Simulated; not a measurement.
**interstitial O in SiO2: molecular dynamics**

The plan is to see whether the interstitial stays in its void or moves on. The start is relaxed first. Runs: 300 steps of 1 fs under a Nosé-Hoover thermostat at 600 K; 300 steps of 1.5 fs under a Langevin thermostat at 840 K. The host cell (P4_12_12) has 24 atoms; the extra atom is the last.

Method: DFT PBE+D3(BJ), plane waves, PAW, scalar-relativistic, collinear spin.

## 1. The starting structure

The cell holds 25 atoms (O17Si8): a = 6.934 Å, b = 6.934 Å, c = 6.778 Å, α = 90.00°, β = 90.00°, γ = 90.00°.

Structure file:

```xyz
25
Lattice="-4.9028 -4.9028 0.0000 4.9028 -4.9028 0.0000 0.0000 0.0000 6.7782" Properties=species:S:1:pos:R:3 pbc="T T T"
Si    1.5130   -3.3898    0.0000
Si    0.9384   -0.9384    1.6946
Si   -1.5130   -6.4158    3.3891
Si    3.9644   -3.9644    5.0837
O     1.1590   -4.3154    1.2675
O    -3.0388   -6.1952    2.9621
O    -1.1590   -5.4902    4.6566
O     3.0388   -3.6104    6.3512
O    -1.2924   -7.9416    3.8161
O    -0.5874   -6.0618    2.1216
O     1.2924   -1.8640    0.4270
O     0.5874   -3.7438    5.5107
Si   -3.3898   -3.3898    0.0000
Si    0.9384   -5.8412    1.6946
Si   -1.5130   -1.5130    3.3891
Si   -0.9384   -3.9644    5.0837
O    -3.7438   -4.3154    1.2675
O     1.8640   -6.1952    2.9621
O     3.7438   -5.4902    4.6566
O    -1.8640   -3.6104    6.3512
O    -1.2924   -3.0388    3.8161
O    -0.5874   -1.1590    2.1216
O     1.2924   -6.7668    0.4270
O     0.5874   -8.6466    5.5107
O    -1.3782   -1.3751    0.0386
```

## 2. Relaxing the start

input.yaml

```yaml
crystal:
  lattice:
    - [-4.9028, -4.9028, 0.0]
    - [4.9028, -4.9028, 0.0]
    - [0.0, 0.0, 6.7782]
  atoms:
    - { symbol: Si, position: [0.1914, 0.5, 0.0] }
    - { symbol: Si, position: [0.0, 0.1914, 0.25] }
    - { symbol: Si, position: [0.8086, 0.5, 0.5] }
    - { symbol: Si, position: [0.0, 0.8086, 0.75] }
    - { symbol: O, position: [0.3219, 0.5583, 0.187] }
    - { symbol: O, position: [0.9417, 0.3219, 0.437] }
    - { symbol: O, position: [0.6781, 0.4417, 0.687] }
    - { symbol: O, position: [0.0583, 0.6781, 0.937] }
    - { symbol: O, position: [0.9417, 0.6781, 0.563] }
    - { symbol: O, position: [0.6781, 0.5583, 0.313] }
    - { symbol: O, position: [0.0583, 0.3219, 0.063] }
    - { symbol: O, position: [0.3219, 0.4417, 0.813] }
    - { symbol: Si, position: [0.6914, 0.0, 0.0] }
    - { symbol: Si, position: [0.5, 0.6914, 0.25] }
    - { symbol: Si, position: [0.3086, 0.0, 0.5] }
    - { symbol: Si, position: [0.5, 0.3086, 0.75] }
    - { symbol: O, position: [0.8219, 0.0583, 0.187] }
    - { symbol: O, position: [0.4417, 0.8219, 0.437] }
    - { symbol: O, position: [0.1781, 0.9417, 0.687] }
    - { symbol: O, position: [0.5583, 0.1781, 0.937] }
    - { symbol: O, position: [0.4417, 0.1781, 0.563] }
    - { symbol: O, position: [0.1781, 0.0583, 0.313] }
    - { symbol: O, position: [0.5583, 0.8219, 0.063] }
    - { symbol: O, position: [0.8219, 0.9417, 0.813] }
    - { symbol: O, position: [0.2807925, -0.0003134, 0.0056986], spin: 1.0 }
magnetization:
  spin_polarized: true
basis:
  ecutwfc: 420.0
kpoints:
  mp_grid: { grid: [1, 1, 1] }
hamiltonian:
  xc: pbe
  dispersion: d3bj
  pseudopotentials: { kind: paw, paw: { folder: soft_1 } }
scf:
  occupations: { method: fermi_dirac, width: 0.02 }
  lower_state_search: "off"
relax:
  f_tol: 0.08
  max_steps: 25
  adjacent_minimum: "off"
output:
  write_density: true
  write_potential: true
  elf: true
  volumetric_format: npy
```

Run with:

```console
$ dft run input.yaml --threads 1 --pin off --max-ram 3072MiB --backend cpu --events-out ev --progress --plain --runs-dir out
```

Log, shortened:

```text
Warning: RAYON_NUM_THREADS=1 ignored (pool sized by the plan → 1); use --threads N
[...]
Pseudopotentials: kind: paw
Pseudopotential: Si, paw, valence charge 4, recommended cutoff 420 eV (normal), <dir>
Pseudopotential: O, paw, valence charge 6, recommended cutoff 420 eV (normal), <dir>
Functional definition: PBE
[...]
Crystal: 25 atoms, lattice volume = 325.861 Å³
Basis set: ecut = 420 eV, 6371 PW (Γ), exchange–correlation on 96×96×96 points (8 copies of the dense FFT grid, shifted against one another)
Bands: 93, of which v1, the nominal top of the filled ones, is band 67 counted from 1 (66 counted from 0)
Symmetry: 1 space group operations
Space group: P1 (ITA 1), of the structure as read, at distance tolerance 6.9e-5 Å
[...]
spin-set hold released at iteration 5 (site moments contracting): the magnetisation degrees of freedom join the quasi-Newton model from the next iteration; the mixer history was flushed
[...]
relax step   1: F+E_penalty+E_count = -14756.56254996 eV  Δ(F+E_penalty+E_count) = +0.000e0 eV  max|allowed force component| = 7.371e-1 eV/Å  Δτ_max = 0.0000 Å  (10 SCF iters, dr2 threshold 1.00e-4 eV, accepted)
[...]
relax step   5: F+E_penalty+E_count = -14757.12904657 eV  Δ(F+E_penalty+E_count) = -3.693e-2 eV  max|allowed force component| = 1.916e-1 eV/Å  Δτ_max = 0.0972 Å  (15 SCF iters, accepted)
[...]
relax step   6: F+E_penalty+E_count = -14757.15253856 eV  Δ(F+E_penalty+E_count) = -2.349e-2 eV  max|allowed force component| = 1.447e-1 eV/Å  Δτ_max = 0.0955 Å  (13 SCF iters, accepted)
```

## 3. The output, continued: start relaxed

Output, continued:

```text
preconditioner: auto → Resta (q_TF=auto, 2.353 Å⁻¹)  ε∞=3.0  [insulator: Δε(μ)=1.173 eV  Ē_g=16.654 eV  σ=0.020 eV  W_gap=1.00  n_scr=80 (ndim 8)  ℏωp=23.8 eV  f_vac=0.155  D(μ)=0.00/eV (n_scr^D=0)  ε∞_Penn≈3.0]
spin=Collinear: Resta preconditioning applied to the charge; magnetization (m = ρ↑ − ρ↓) channel mixes plain (no charge-response kernel on spin).
relax step   7: F+E_penalty+E_count = -14757.17062736 eV  Δ(F+E_penalty+E_count) = -1.809e-2 eV  max|allowed force component| = 1.446e-1 eV/Å  Δτ_max = 0.0724 Å  (9 SCF iters, dr2 threshold 1.19e-5 eV, accepted)
preconditioner: auto → Resta (q_TF=auto, 2.353 Å⁻¹)  ε∞=3.0  [insulator: Δε(μ)=1.292 eV  Ē_g=16.657 eV  σ=0.020 eV  W_gap=1.00  n_scr=80 (ndim 8)  ℏωp=23.8 eV  f_vac=0.156  D(μ)=0.00/eV (n_scr^D=0)  ε∞_Penn≈3.0]
spin=Collinear: Resta preconditioning applied to the charge; magnetization (m = ρ↑ − ρ↓) channel mixes plain (no charge-response kernel on spin).
relax step   8: F+E_penalty+E_count = -14757.18510581 eV  Δ(F+E_penalty+E_count) = -1.448e-2 eV  max|allowed force component| = 1.328e-1 eV/Å  Δτ_max = 0.0784 Å  (8 SCF iters, dr2 threshold 1.19e-5 eV, accepted)
preconditioner: auto → Resta (q_TF=auto, 2.353 Å⁻¹)  ε∞=3.0  [insulator: Δε(μ)=1.365 eV  Ē_g=16.654 eV  σ=0.020 eV  W_gap=1.00  n_scr=80 (ndim 8)  ℏωp=23.8 eV  f_vac=0.156  D(μ)=0.00/eV (n_scr^D=0)  ε∞_Penn≈3.0]
spin=Collinear: Resta preconditioning applied to the charge; magnetization (m = ρ↑ − ρ↓) channel mixes plain (no charge-response kernel on spin).
relax step   9: F+E_penalty+E_count = -14757.19454385 eV  Δ(F+E_penalty+E_count) = -9.438e-3 eV  max|allowed force component| = 8.982e-2 eV/Å  Δτ_max = 0.0948 Å  (8 SCF iters, dr2 threshold 1.49e-5 eV, accepted)
preconditioner: auto → Resta (q_TF=auto, 2.353 Å⁻¹)  ε∞=3.0  [insulator: Δε(μ)=1.189 eV  Ē_g=16.649 eV  σ=0.020 eV  W_gap=1.00  n_scr=80 (ndim 8)  ℏωp=23.8 eV  f_vac=0.156  D(μ)=0.00/eV (n_scr^D=0)  ε∞_Penn≈3.0]
spin=Collinear: Resta preconditioning applied to the charge; magnetization (m = ρ↑ − ρ↓) channel mixes plain (no charge-response kernel on spin).
relax step  10: F+E_penalty+E_count = -14757.19229851 eV  Δ(F+E_penalty+E_count) = +2.245e-3 eV  max|allowed force component| = 2.015e-1 eV/Å  Δτ_max = 0.1230 Å  (11 SCF iters, rejected (line search))
preconditioner: auto → Resta (q_TF=auto, 2.353 Å⁻¹)  ε∞=3.0  [insulator: Δε(μ)=1.303 eV  Ē_g=16.659 eV  σ=0.020 eV  W_gap=1.00  n_scr=80 (ndim 8)  ℏωp=23.8 eV  f_vac=0.157  D(μ)=0.00/eV (n_scr^D=0)  ε∞_Penn≈3.0]
spin=Collinear: Resta preconditioning applied to the charge; magnetization (m = ρ↑ − ρ↓) channel mixes plain (no charge-response kernel on spin).
relax step  11: F+E_penalty+E_count = -14757.20220155 eV  Δ(F+E_penalty+E_count) = -7.658e-3 eV  max|allowed force component| = 3.389e-2 eV/Å  Δτ_max = 0.0615 Å  (10 SCF iters, accepted)
NSCF: frozen V_eff on 1 k-points
the band table was solved once a step of the walk had ended and its energy, with any forces and stress, was formed, with the checks that follow a solve (1144 applications of the Hamiltonian). They found nothing against the state; the energy, forces and stress were not computed again (output.eigenvalues in the input reference)
Magnetization: 2.0000 μB (68.0000 up, 66.0000 down)
Absolute magnetization: 2.0719 μB (∫|ρ↑−ρ↓|, with the PAW one-centre terms)
Spin contamination: 0.0046 ħ² per cell (⟨S²⟩ above its minimum at these occupations)
Per-site moments (μB) at R_I (Å): [(0.00018771063524290524, 0.665717032019884), (-0.0004975016772486816, 0.6679683277521147), (0.000130912537725832, 0.6691232141925151), (-4.084676060959392e-5, 0.6665432205764757), (-3.926645005717395e-5, 0.6690863994061013), (0.0017740661993742482, 0.6701973430788992), (0.0003455859067319012, 0.6691232141925151), (0.002840193193749079, 0.665717032019884), (0.0020594660433828063, 0.6708699647057997), (0.0007452947462438126, 0.6704819549068646), (0.059220726921658466, 0.6693830466592965), (0.0010088326921157797, 0.6674528419968812), (4.519120618060163e-5, 0.6702819624631259), (3.166613171553477e-5, 0.6681208499722161), (0.0004537653756800084, 0.6637660537996374), (2.9825374335279974e-5, 0.6687247264025054), (-1.8307239751123806e-5, 0.6696876128002227), (0.0016692394639290478, 0.6649262920751249), (0.10121862960101582, 0.6673118409215788), (-0.000723438381985843, 0.6698778043673941), (0.00010970723638864032, 0.6637660537996374), (0.05693556929103454, 0.6652072671671404), (0.020438742075468044, 0.672295101819422), (0.0013655720710924353, 0.6674136524680386), (1.5600768569002856, 0.90577836142473)]
Free energy (F): -14757.202202 eV
Harris-Foulkes:  -14757.202202 eV  (|F-HF|=4.90e-8)
Internal energy: -14757.202202 eV  (E = F + TS)
E sigma→0 (E₀):  -14757.202202 eV
Fermi energy:    3.799947 eV
--- Per-component energies (eV) ---
  E_band       = -629.286280
  E_kinetic    = 3272.813124
  E_local      = -8551.303717  (includes V_loc(G=0)·N_el)
  E_nonlocal   = 1067.853532
  E_hartree    = 3150.064542
  E_xc         = -1677.653694
  E_vxc        = -1946.895938  (∫ρ·V_xc dr)
  E_paw        = -6876.575516  (= ΣΔE_a)
  E_vpaw       = -771.884211  (= ΣTr[D̂ρ^β])
  E_aug_tail   = 0.014014  (compensation charges beyond the density's cutoff)
  E_ewald      = -5139.083064
  E_disp       = -3.331422  (pairwise vdW)
  E_smearing   = -0.000000  (= −TS)
  E_closure    = 0.000000  (closes the sum)
[...]
  Σ components = -14757.202202   (vs F -14757.202202, Δ=0.00e0)
--- Forces (eV/Å), atoms counted from 1 ---
  atom   1  Si    -0.01015958    -0.02185481    -0.00671345
  atom   2  Si    -0.03069885     0.02506182     0.00460427
  atom   3  Si     0.00606877    -0.00125544     0.00842709
  atom   4  Si     0.00753047    -0.02607810    -0.03099208
  atom   5  O      0.00797261    -0.00768143    -0.00156814
  atom   6  O      0.00657821     0.00185132     0.00385356
  atom   7  O      0.01002329    -0.01407832     0.00150658
  atom   8  O     -0.00829143    -0.02620664     0.02572003
  atom   9  O     -0.01253309     0.01205287     0.00455112
  atom  10  O      0.01360591    -0.00627767    -0.00408877
  atom  11  O      0.01923598    -0.01710232    -0.01337751
  atom  12  O      0.01059444     0.00069029    -0.01285085
  atom  13  Si    -0.01299757     0.00004262    -0.01963729
  atom  14  Si    -0.01443344    -0.00427228    -0.02197661
  atom  15  Si    -0.00430321     0.01592599    -0.00499445
  atom  16  Si    -0.00366448    -0.00544960     0.00279194
  atom  17  O      0.00233271     0.02128060     0.00630831
  atom  18  O      0.01152537     0.00817145     0.00795373
  atom  19  O      0.00283367     0.03389330    -0.02007994
  atom  20  O      0.00188771     0.00710126     0.00203762
  atom  21  O     -0.00177197    -0.00711211     0.00585087
  atom  22  O     -0.00434232    -0.01243110    -0.01629079
  atom  23  O     -0.00897849     0.01068929     0.02806274
  atom  24  O      0.00799747     0.02003278     0.01768756
  atom  25  O      0.00397664    -0.00699647     0.03322082
  max |Σ_I F_I| component: 1.12e-5 eV/Å
--- Band table (eV) ---
  k-point 0 ↑: bands = ["-17.3798", "-16.5246", "-16.4319", "-16.4044", "-16.3346", "-16.3283", "-16.3033", "-15.4228", "-15.3853", "-15.2771", "-15.2619", "-15.2410", "-15.2080", "-15.1678", "-15.1465", "-15.0943", "-14.0412", "-7.1512", "-5.3147", "-5.2814", "-5.2432", "-5.1557", "-5.0899", "-4.9011", "-3.6533", "-3.5046", "-3.4620", "-3.0176", "-2.9542", "-2.8362", "-2.7977", "-2.6137", "-2.4752", "-1.4223", "-1.2766", "-0.9856", "-0.9564", "-0.8735", "-0.8358", "-0.7101", "-0.6758", "-0.5257", "-0.4589", "-0.2593", "-0.1007", "-0.0076", "0.0910", "0.2660", "0.3699", "0.4752", "0.5719", "0.6162", "0.6916", "0.7423", "0.8321", "0.8475", "0.8948", "1.0848", "1.3291", "1.4282", "1.5717", "1.5922", "1.6077", "1.6149", "1.7505", "2.0553", "2.1743", "2.3803", "7.9679", "10.7142", "10.8048", "10.8513", "10.9194", "11.0547", "11.4225", "11.5236", "11.6703", "11.8608", "11.9286", "12.0412", "12.1577", "12.2927", "12.5285", "13.0485", "13.2526", "13.3429", "13.4126", "13.4501", "13.6890", "13.7258", "13.9392", "14.0043", "14.0866"]
  k-point 0 ↓: bands = ["-17.3313", "-16.4504", "-16.3807", "-16.3745", "-16.3212", "-16.3177", "-16.2970", "-15.3391", "-15.2988", "-15.2738", "-15.2452", "-15.2035", "-15.1891", "-15.1588", "-15.1377", "-15.0901", "-11.1280", "-7.1360", "-5.2926", "-5.2593", "-5.2284", "-5.1451", "-5.0780", "-4.8938", "-3.6330", "-3.4758", "-3.4352", "-2.9769", "-2.9324", "-2.8172", "-2.7812", "-2.6002", "-2.4690", "-1.0414", "-1.0087", "-0.9455", "-0.9213", "-0.8141", "-0.7673", "-0.6217", "-0.4783", "-0.4018", "-0.2933", "-0.1930", "-0.0653", "0.0135", "0.2148", "0.4216", "0.4778", "0.5231", "0.6650", "0.7313", "0.7545", "0.7930", "0.8505", "0.8995", "0.9261", "1.3231", "1.4897", "1.5113", "1.6021", "1.6484", "1.6547", "1.7498", "2.0561", "3.1556", "4.4443", "4.9745", "7.9930", "10.7227", "10.8167", "10.8670", "10.9403", "11.0660", "11.4592", "11.5454", "11.7076", "11.8999", "11.9576", "12.0613", "12.1695", "12.3201", "12.5586", "13.0791", "13.2758", "13.3611", "13.4308", "13.4697", "13.7094", "13.7457", "13.9591", "14.0192", "14.1056"]
--- Relaxed structure (11 steps of the walk, 10 accepted, 0 SCFs on fresh bases) ---
  F+E_penalty+E_count = -14757.20220155 eV   max|allowed force component| = 3.389e-2 eV/Å
  atoms:
    - { symbol: Si, position: [0.17990407213612422, 0.4929805430261307, -0.0007163125106246635] }
    - { symbol: Si, position: [-0.00046958198000608686, 0.18270565007504086, 0.263554175867327] }
    - { symbol: Si, position: [0.8000793869092989, 0.5039537907785104, 0.49009193944395435] }
    - { symbol: Si, position: [-0.005529575311042256, 0.8028742068673805, 0.7417939315207225] }
    - { symbol: O, position: [0.3104927408743494, 0.5652301068342, 0.18356160274561797] }
    - { symbol: O, position: [0.9287914311882766, 0.31205768890936114, 0.44986317782017443] }
    - { symbol: O, position: [0.6644744316554189, 0.4702144805494183, 0.6820252191770615] }
    - { symbol: O, position: [0.03398017881730947, 0.6591688626689269, 0.9250637957065101] }
    - { symbol: O, position: [0.9380012455516108, 0.6869590657244343, 0.5412929539885896] }
    - { symbol: O, position: [0.6785999552938131, 0.5482246803682058, 0.28956142695694875] }
    - { symbol: O, position: [0.04195548765814522, 0.3180583764938533, 0.07267486900814418] }
    - { symbol: O, position: [0.31379237176566105, 0.4275653850181697, 0.8155708335010307] }
    - { symbol: Si, position: [0.7039733272688661, 0.003863270561232368, 0.0035243293972014506] }
    - { symbol: Si, position: [0.5006389904169812, 0.6916301680872607, 0.2362135132435266] }
    - { symbol: Si, position: [0.3287512207953328, -0.005101060845856237, 0.5093069240688926] }
    - { symbol: Si, position: [0.5112574405191967, 0.31277620084769286, 0.7644408256326265] }
    - { symbol: O, position: [0.8347680062230667, 0.02779858599173296, 0.20148260047440306] }
    - { symbol: O, position: [0.45898848578098184, 0.8173272018324658, 0.43306847475108007] }
    - { symbol: O, position: [0.18766257395174563, 0.924248916782741, 0.6851172209458848] }
    - { symbol: O, position: [0.5998083620207741, 0.20930893249576155, 0.9593597827580101] }
    - { symbol: O, position: [0.47236036578643137, 0.16048942726280555, 0.5873173932302597] }
    - { symbol: O, position: [0.1948617563125532, 0.07372159910636471, 0.3322653318318308] }
    - { symbol: O, position: [0.5523440706097207, 0.8287512962522419, 0.04821433039531521] }
    - { symbol: O, position: [0.8241554311945226, 0.9498850793471504, 0.8051318084684959] }
    - { symbol: O, position: [0.22715032456086778, 0.034994144964774515, -0.014081548422982069] }
```

Wall time 28 s (1 thread of AMD EPYC 9R45 (Zen 5), shared host); peak memory 0.51 GiB.

The steps of the relaxation:

| step | energy from step 1 (eV/cell) | largest force component (eV/Å) |
| --- | --- | --- |
| 1 | 0.0000 | 0.7371 |
| 2 | -0.1921 | 0.4557 |
| 3 | -0.4616 | 0.4790 |
| 4 | -0.5296 | 0.1514 |
| 5 | -0.5665 | 0.1916 |
| 6 | -0.5900 | 0.1447 |
| 7 | -0.6081 | 0.1446 |
| 8 | -0.6226 | 0.1328 |
| 9 | -0.6320 | 0.0898 |
| 10x | -0.6297 | 0.2015 |
| 11 | -0.6397 | 0.0339 |

Step 1 is the start. 1 step was tried and not accepted (marked x).

Largest move: O25, 0.47 Å.

## 4. Run 1

300 steps of 1 fs under a Nosé-Hoover thermostat at 600 K, from the relaxed start.

input.yaml

```yaml
crystal:
  lattice:
    - [-4.9028, -4.9028, 0.0]
    - [4.9028, -4.9028, 0.0]
    - [0.0, 0.0, 6.7782]
  atoms:
    - { symbol: Si, position: [0.17990407, 0.49298054, -0.00071631] }
    - { symbol: Si, position: [-0.00046958, 0.18270565, 0.26355418] }
    - { symbol: Si, position: [0.80007939, 0.50395379, 0.49009194] }
    - { symbol: Si, position: [-0.00552958, 0.80287421, 0.74179393] }
    - { symbol: O, position: [0.31049274, 0.56523011, 0.1835616] }
    - { symbol: O, position: [0.92879143, 0.31205769, 0.44986318] }
    - { symbol: O, position: [0.66447443, 0.47021448, 0.68202522] }
    - { symbol: O, position: [0.03398018, 0.65916886, 0.9250638] }
    - { symbol: O, position: [0.93800125, 0.68695907, 0.54129295] }
    - { symbol: O, position: [0.67859996, 0.54822468, 0.28956143] }
    - { symbol: O, position: [0.04195549, 0.31805838, 0.07267487], spin: 0.06 }
    - { symbol: O, position: [0.31379237, 0.42756539, 0.81557083] }
    - { symbol: Si, position: [0.70397333, 0.00386327, 0.00352433] }
    - { symbol: Si, position: [0.50063899, 0.69163017, 0.23621351] }
    - { symbol: Si, position: [0.32875122, -0.00510106, 0.50930692] }
    - { symbol: Si, position: [0.51125744, 0.3127762, 0.76444083] }
    - { symbol: O, position: [0.83476801, 0.02779859, 0.2014826] }
    - { symbol: O, position: [0.45898849, 0.8173272, 0.43306847] }
    - { symbol: O, position: [0.18766257, 0.92424892, 0.68511722], spin: 0.1 }
    - { symbol: O, position: [0.59980836, 0.20930893, 0.95935978] }
    - { symbol: O, position: [0.47236037, 0.16048943, 0.58731739] }
    - { symbol: O, position: [0.19486176, 0.0737216, 0.33226533], spin: 0.06 }
    - { symbol: O, position: [0.55234407, 0.8287513, 0.04821433] }
    - { symbol: O, position: [0.82415543, 0.94988508, 0.80513181] }
    - { symbol: O, position: [0.22715032, 0.03499414, -0.01408155], spin: 1.56 }
magnetization:
  spin_polarized: true
basis:
  ecutwfc: 420.0
kpoints:
  mp_grid: { grid: [1, 1, 1] }
hamiltonian:
  xc: pbe
  dispersion: d3bj
  pseudopotentials: { kind: paw, paw: { folder: soft_1 } }
scf:
  occupations: { method: fermi_dirac, width: 0.02 }
  lower_state_search: "off"
md:
  timestep: 1
  n_steps: 300
  ensemble: nvt_nose_hoover
  temperature: 600.0
  initial_velocities: maxwell_boltzmann
  seed: 119076
  nose_hoover: { tau: 100.0, chain_length: 3 }
```

Run with:

```console
$ dft run input.yaml --threads 1 --pin off --max-ram 3072MiB --backend cpu --events-out ev --progress --plain --runs-dir out
```

Log, shortened:

```text
Warning: md: disabling space-group detection — thermal motion breaks the input geometry's symmetry, so no spatial operation reduces the k-mesh or symmetrises the density; time reversal is kept, so that k and −k are solved as one point where they differ and the mesh holds both, and exact [...]
Warning: RAYON_NUM_THREADS=1 ignored (pool sized by the plan → 1); use --threads N
[...]
[... 4 set-up lines as earlier in the session ...]
[...]
spin-set hold released at iteration 8 (site moments contracting): the magnetisation degrees of freedom join the quasi-Newton model from the next iteration; the mixer history was flushed
[...]
md step     0: t =     0.00 fs  T =   600.0 K  F+E_penalty+E_count = -14757.20220156 eV  E_kin = 1.861344 eV  conserved = -14755.34085757 eV  (15 SCF iters)
[...]
md step     4: t =     4.00 fs  T =   495.9 K  F+E_penalty+E_count = -14756.87685527 eV  E_kin = 1.538406 eV  conserved = -14755.33853419 eV  (9 SCF iters)
md step     5: t =     5.00 fs  T =   450.5 K  F+E_penalty+E_count = -14756.73491930 eV  E_kin = 1.397440 eV  conserved = -14755.33766558 eV  (9 SCF iters)
```

## 5. The output, continued: dynamics from the start

The log, continued, shortened:

```text
md step     6: t =     6.00 fs  T =   405.6 K  F+E_penalty+E_count = -14756.59484398 eV  E_kin = 1.258286 eV  conserved = -14755.33690097 eV  (9 SCF iters)
[...]
md step    24: t =    24.00 fs  T =   226.7 K  F+E_penalty+E_count = -14756.02405086 eV  E_kin = 0.703187 eV  conserved = -14755.33683721 eV  (8 SCF iters)
[...]
  atom   4  Si     1.86973961    -0.53631615    -0.75275171
  atom   5  O     -0.78943398    -0.95812395     1.92066046
  atom   6  O      0.37570324     0.12038907    -0.19487405
  atom   7  O     -0.38301481     0.75951464     0.80459788
  atom   8  O     -0.32336229     0.41789205     0.93581693
[...]
--- MD trajectory: 300 steps, t = 0.0 → 300.0 fs ---
  final state: T = 600.6 K   F+E_penalty+E_count = -14755.62239850 eV   E_kin = 1.863081 eV
  conserved energy: peak-to-peak 6.496e-3 eV (2.599e-4 eV/atom) over 300.0 fs
```

Wall time 9.4 min (1 thread of AMD EPYC 9R45 (Zen 5), shared host); peak memory 0.52 GiB.

(Continued in part 2 of 3.)
